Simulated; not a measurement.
# BiPbIO2: guest atoms put in, part 4 of 4

The task, for BiPbIO2: relax the crystal and put Li on empty sites and find the uptake energy and the swelling.

DFT PBE+D3(BJ), scalar-relativistic, plane waves, PAW.

## 8. Relaxing cell and atoms

input.yaml reads:

```yaml
crystal:
  lattice:
    - [-2.3248947332, 1.6836051596, 6.5360173246]
    - [2.3248947332, -2.5609030756, 6.7954144943]
    - [2.3248947332, 2.5609030756, -6.7954144943]
  atoms:
    - { symbol: Bi, position: [0.3934087629, 0.3349804385, 0.0584283244] }
    - { symbol: Pb, position: [0.6347654866, 0.6890886845, -0.0543231979] }
    - { symbol: I, position: [1.1276829815, 0.9942848142, 0.1333981673] }
    - { symbol: O, position: [0.8199477127, 0.251621749, 0.5683259637] }
    - { symbol: O, position: [0.316860561, 0.7795565353, 0.5373040257] }
    - { symbol: Li, position: [-0.1815553936, 0.1171334453, 0.7013111612] }
basis:
  ecutwfc: 420
kpoints:
  mp_grid: { grid: [10, 10, 10] }
hamiltonian:
  xc: pbe
  dispersion: d3bj
scf:
  occupations: { method: gaussian, width: 0.1 }
output:
  forces: true
  stress: true
  eigenvalues: true
relax:
  adjacent_minimum: "off"
  f_tol: 0.025
  max_steps: 70
  cell: { stress_tol: 0.12 }
```

Launch:

```sh
> dft run input.yaml --threads 2 --pin off --max-ram 5120MiB --backend cpu --events-out ev --progress --plain --runs-dir out
```

Log:

```text
Warning: RAYON_NUM_THREADS=2 ignored (pool sized by the plan → 2); use --threads N
basis.fft_grid_basis auto: the FFT boxes are laid along the combinations [[1, 0, 1], [0, 1, 1], [-1, 0, 0]] of the cell's own vectors, 4.252, 4.650 and 7.139 Å long. The dense box has 30×32×48 points. Along the cell's own vectors, as sized, it would have 48×54×54, 3.04 times as many. basis.fft_grid_basis: typed keeps the cell's own vectors: state it where this run's energies or levels are differenced outside the engine with another run's, or held beside a run that keeps those vectors.
Engine: dft, aarch64-unknown-linux-gnu
Pseudopotentials: kind: paw
Pseudopotential: Bi, paw, valence charge 15, recommended cutoff 420 eV (normal), Bi.paw
Pseudopotential: Pb, paw, valence charge 14, recommended cutoff 420 eV (normal), Pb.paw
Pseudopotential: I, paw, valence charge 17, recommended cutoff 420 eV (normal), I.paw
Pseudopotential: O, paw, valence charge 6, recommended cutoff 420 eV (normal), O.paw
Pseudopotential: Li, paw, valence charge 3, recommended cutoff 420 eV (normal), Li.paw
Functional definition: PBE
  parameter kappa = 0.804
  parameter beta = 0.06672455060314922
  exchange = pbe_x(kappa = kappa, mu = beta*pi^2/3)
  correlation = pbe_c(beta = beta)
Crystal: 6 atoms, lattice volume = 131.026 Å³
Basis set: ecut = 420 eV, 2553 PW (Γ), FFT grids on a1+a3, a2+a3, −a1, exchange–correlation on 60×64×96 points (8 copies of the dense FFT grid, shifted against one another)
Bands: 37, of which v1, the nominal top of the filled ones, is band 31 counted from 1 (30 counted from 0)
Symmetry: 2 space group operations
Space group: Cm (ITA 8), of the structure as read, at distance tolerance 5.1e-5 Å
k-points: 282 of 1000 (time reversal used)
Non-local potential: Bi, projectors of the file, l = 0: 2, l = 1: 2, l = 2: 2, l = 3: 2
Non-local potential: Pb, projectors of the file, l = 0: 2, l = 1: 2, l = 2: 2, l = 3: 2
Non-local potential: I, projectors of the file, l = 0: 2, l = 1: 2, l = 2: 2, l = 3: 2
Non-local potential: O, projectors of the file, l = 0: 2, l = 1: 2, l = 2: 1
Non-local potential: Li, projectors of the file, l = 0: 3, l = 1: 2, l = 2: 1
PAW form: soft (Blöchl's): semilocal exchange-correlation on the pseudo side does not see the compensation charge
PAW one-centre angular grid: Bi, 590 points (default); XC on 64 Gauss nodes
PAW one-centre angular grid: Pb, 590 points (default); XC on 64 Gauss nodes
PAW one-centre angular grid: I, 590 points (default); XC on 64 Gauss nodes
PAW one-centre angular grid: O, 110 points (default); XC on 64 Gauss nodes
PAW one-centre angular grid: Li, 110 points (default); XC on 64 Gauss nodes
Initial density: superposition of atomic densities (neutral atoms: chi_scale 0, normalization atom), corrected by the library's trained network
Initial wavefunctions: pseudopotential atomic-orbital guess
Functional: x = pbe(κ = 0.804, μ = 0.2195149727645171), c = pbe(β = 0.06672455060314922)
SCF iter   1: F=—  HF=-33157.235492 eV  |F-HF|=—  |Δ(HF+E_count)|=         —  Δρ=5.01e-3  dr2=6.91e-2  ethr=1.77e-3  ⟨swp⟩=8.2  Hψ=49579  notcnv=0
preconditioner: auto → LDOS  [metal: Δε(μ)=0.017 eV  Ē_g=12.603 eV  σ=0.100 eV  W_gap=0.10  n_scr=32 (ndim 8)  ℏωp=20.3 eV  f_vac=0.024  D(μ)=2.14/eV (n_scr^D=10)  β→1.0]
SCF iter   2: F=—  HF=-33157.219217 eV  |F-HF|=—  |Δ(HF+E_count)|=   1.63e-2  Δρ=2.37e-3  dr2=8.40e-3  ethr=1.13e-4  ⟨swp⟩=2.3  Hψ=18180  notcnv=0  defer=163
SCF iter   3: F=—  HF=-33157.218908 eV  |F-HF|=—  |Δ(HF+E_count)|=   3.09e-4  Δρ=1.83e-3  dr2=6.30e-3  ethr=1.38e-5  ⟨swp⟩=2.0  Hψ=18484  notcnv=0  defer=163
SCF iter   4: F=—  HF=-33157.217455 eV  |F-HF|=—  |Δ(HF+E_count)|=   1.45e-3  Δρ=3.53e-4  dr2=2.01e-4  ethr=1.03e-5  ⟨swp⟩=2.0  Hψ=18464  notcnv=0  defer=163
SCF iter   5: F=—  HF=-33157.217450 eV  |F-HF|=—  |Δ(HF+E_count)|=   4.96e-6  Δρ=1.45e-4  dr2=3.58e-5  ethr=3.29e-7  ⟨swp⟩=2.0  Hψ=18506  notcnv=0  defer=163
SCF iter   6: F=—  HF=-33157.217451 eV  |F-HF|=—  |Δ(HF+E_count)|=   1.49e-6  Δρ=4.23e-5  dr2=2.34e-6  ethr=5.87e-8  ⟨swp⟩=2.0  Hψ=18468  notcnv=0  defer=163
SCF iter   7: F=—  HF=-33157.217453 eV  |F-HF|=—  |Δ(HF+E_count)|=   1.65e-6  Δρ=1.52e-5  dr2=5.56e-7  ethr=3.83e-9  ⟨swp⟩=2.0  Hψ=16418  notcnv=0  defer=163
SCF iter   8: F=-33157.217453 eV  HF=-33157.217453 eV  |F-HF|=1.39e-9  |Δ(HF+E_count)|=   6.65e-8  Δρ=5.07e-6  dr2=3.94e-8  ethr=1.64e-10  ⟨swp⟩=9.5  Hψ=53975  notcnv=0
SCF 1 converged in 8 iterations: F = -33157.217453 eV  dr2 = 3.94e-8
relax step   1: F+E_penalty+E_count = -33157.21745306 eV  Δ(F+E_penalty+E_count) = +0.000e0 eV  max|allowed force component| = 5.412e-2 eV/Å  Δτ_max = 0.0000 Å  P = -0.019 GPa  Ω = 131.026 Å³  (8 SCF iters, dr2 threshold 1.00e-7 eV, accepted)
[... 13 lines left out ...]
relax step   2: F+E_penalty+E_count = -33157.21878558 eV  Δ(F+E_penalty+E_count) = -1.333e-3 eV  max|allowed force component| = 9.039e-2 eV/Å  Δτ_max = 0.0323 Å  P = -0.064 GPa  Ω = 129.913 Å³  energy of the carried Pulay correction = +1.397e-3 eV  (6 SCF iters, dr2 threshold 1.83e-7 eV, rejected (line search))
[... 27 lines left out ...]
relax step   4: F+E_penalty+E_count = -33157.21984615 eV  Δ(F+E_penalty+E_count) = -4.001e-4 eV  max|allowed force component| = 1.128e-2 eV/Å  Δτ_max = 0.0059 Å  P = +0.027 GPa  Ω = 130.244 Å³  energy of the carried Pulay correction = +9.801e-4 eV  (7 SCF iters, accepted)
[... 7 lines left out ...]
```

Wall time 7.3 min (2 threads of Arm Neoverse V1, shared host).

Relaxation path:

```csv
step,energy from step 1 (eV/cell),largest force component (eV/Å),pressure (GPa),volume (Å³)
1,0.0000,0.0541,-0.02,131.03
2x,-0.0013,0.0904,-0.06,129.91
3,-0.0020,0.0127,0.00,130.40
4,-0.0024,0.0113,0.03,130.24
```

Step 1 is the start. 1 step was tried and not accepted (marked x). Time ran out after 4 steps; the run had not converged.

| input's cell | before | last step | change |
| --- | --- | --- | --- |
| a (Å) | 7.139 | 7.099 | -0.6 % |
| b (Å) | 7.625 | 7.596 | -0.4 % |
| c (Å) | 7.625 | 7.596 | -0.4 % |
| α (°) | 144.50 | 144.47 | -0.03° |
| β (°) | 146.73 | 146.47 | -0.25° |
| γ (°) | 50.40 | 50.63 | +0.23° |
| volume (Å³/atom) | 21.84 | 21.71 | -0.6 % |

The atom that moved most is Bi1, by 0.02 Å, apart from the change of the cell.

## 9. What came out

This closing draws on all 4 parts. Changes of volume or cell count from the first structure of part 1.

```
                                 quantity                                                                       value
              relaxed cell (conventional)  a = 4.039 Å, b = 4.039 Å, c = 13.659 Å, α = 90.00°, β = 90.00°, γ = 90.00°
                     space group (0.01 Å)                                                              I4mm (No. 107)
                                   volume                                                               22.28 Å³/atom
1 Li put on empty site 1 in one host cell                                               last run: relaxation, timeout
```

In words: The cell shrank by 3.3 % in volume on relaxing. Cases that were not finished in the time allowed give no energy. These runs have no spin-orbit coupling; with Bi, I, Pb it would split and shift bands. The log warns that the dispersion term switches its coefficients with the atoms' coordination near these geometries, so kinks or extra dips may come from it and not from the bonding. An odd count of electrons in a cell without spin polarisation forces a partly filled band, so those cells are metals by count; spin or a larger cell could change that.
